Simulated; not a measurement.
# TlBi2 (101): surface energy and levels, part 4 of 4

This session takes TlBi2 and sets out to relax the bulk, then compute energy, relaxation and work function or band edges of the (101) face.

DFT PBE, scalar-relativistic, plane waves, PAW. Earlier steps stand in the parts before.

### Step 11. Surface energy and levels of (101)

The surface energy is (E_slab − N·E_bulk) / 2A, with N = 12 atoms and A = 34.81 Å².

|  | as cut | relaxed |
| --- | --- | --- |
| surface energy, mean of both faces | 0.31 J/m² | 0.23 J/m² |
| work function | 4.08 eV | 3.82 eV |
| dipole along +c (e·Å/cell) | 0.000 | 0.000 |

Spacings of the planes, from the bottom up:

| plane | atoms | spacing to the next, as cut (Å) | relaxed (Å) | change (%) | rumpling (Å) |
| --- | --- | --- | --- | --- | --- |
| 1 | Bi | 0.468 | 0.111 | -76.4 | 0.000 |
| 2 | Tl | 0.468 | 0.850 | +81.5 | 0.000 |
| 3 | Bi | 1.872 | 1.477 | -21.1 | 0.000 |
| 4 | Bi | 0.468 | 0.806 | +72.2 | 0.000 |
| 5 | Tl | 0.468 | 0.225 | -52.0 | 0.000 |
| 6 | Bi | 1.872 | 2.208 | +18.0 | 0.000 |
| 7 | Bi | 0.468 | 0.225 | -52.0 | 0.000 |
| 8 | Tl | 0.468 | 0.806 | +72.2 | 0.000 |
| 9 | Bi | 1.872 | 1.477 | -21.1 | 0.000 |
| 10 | Bi | 0.468 | 0.850 | +81.5 | 0.000 |
| 11 | Tl | 0.468 | 0.111 | -76.4 | 0.000 |
| 12 | Bi |  |  |  | 0.000 |

### Step 12. Outcome

The summary covers parts 1 to 4.

| quantity | value |
| --- | --- |
| bulk: relaxed cell | a = 5.765 Å, b = 5.765 Å, c = 3.395 Å, α = 90.00°, β = 90.00°, γ = 120.00° |
| bulk: space group (0.01 Å) | P6/mmm (No. 191) |
| bulk: volume | 32.58 Å³/atom |
| bulk: formation energy (elements from runs with the same settings, not shown) | -0.02 eV/atom |
| surface energy, (101), cut with Bi on top | 0.23 J/m² |
| work function, (101), cut with Bi on top | 3.82 eV |

In words: Relaxation raised the bulk's volume by 2.0 %. A measured lattice constant a of TlBi2 is 5.68 Å (powder; “Superconductivity in TlBi2 with a large Kadowaki-Woods ratio”, 2022, arxiv:2204.04863); the calculated 5.765 Å misses it by +1.5 %. A measured lattice constant c of TlBi2 is 3.37 Å (powder; “Superconductivity in TlBi2 with a large Kadowaki-Woods ratio”, 2022, arxiv:2204.04863); the calculated 3.395 Å misses it by +0.8 %. That is the cell relaxed with PBE, without thermal expansion or zero-point motion. On (101) the top spacing contracts by 76.4 %, and relaxation gains 0.082 J/m² a face. Inner planes relax by over 3 % too, so the slab is too thin to hold a bulk-like region. The runs treat Bi, Tl without spin-orbit coupling.

Time and hardware: 8 of the runs behind this (inputs of 3 to 12 atoms) took 1.3 s to 13 min of wall time each (median 37 s), on 4 threads of Arm Neoverse V2. For example: PBE single point (3 runs, 3 to 12 atoms), 1.3 to 93 s each; PBE cell relaxation (3 atoms), 16 s; PBE relaxation (12 atoms), 13 min. Launch command: `dft run input.yaml --threads 4 --pin off --max-ram 10240MiB --backend cpu --events-out ev --progress --plain --runs-dir out`. The times give a sense of scale, and aren't a controlled comparison. The hosts were shared, so the times are rough. The program was a development build.
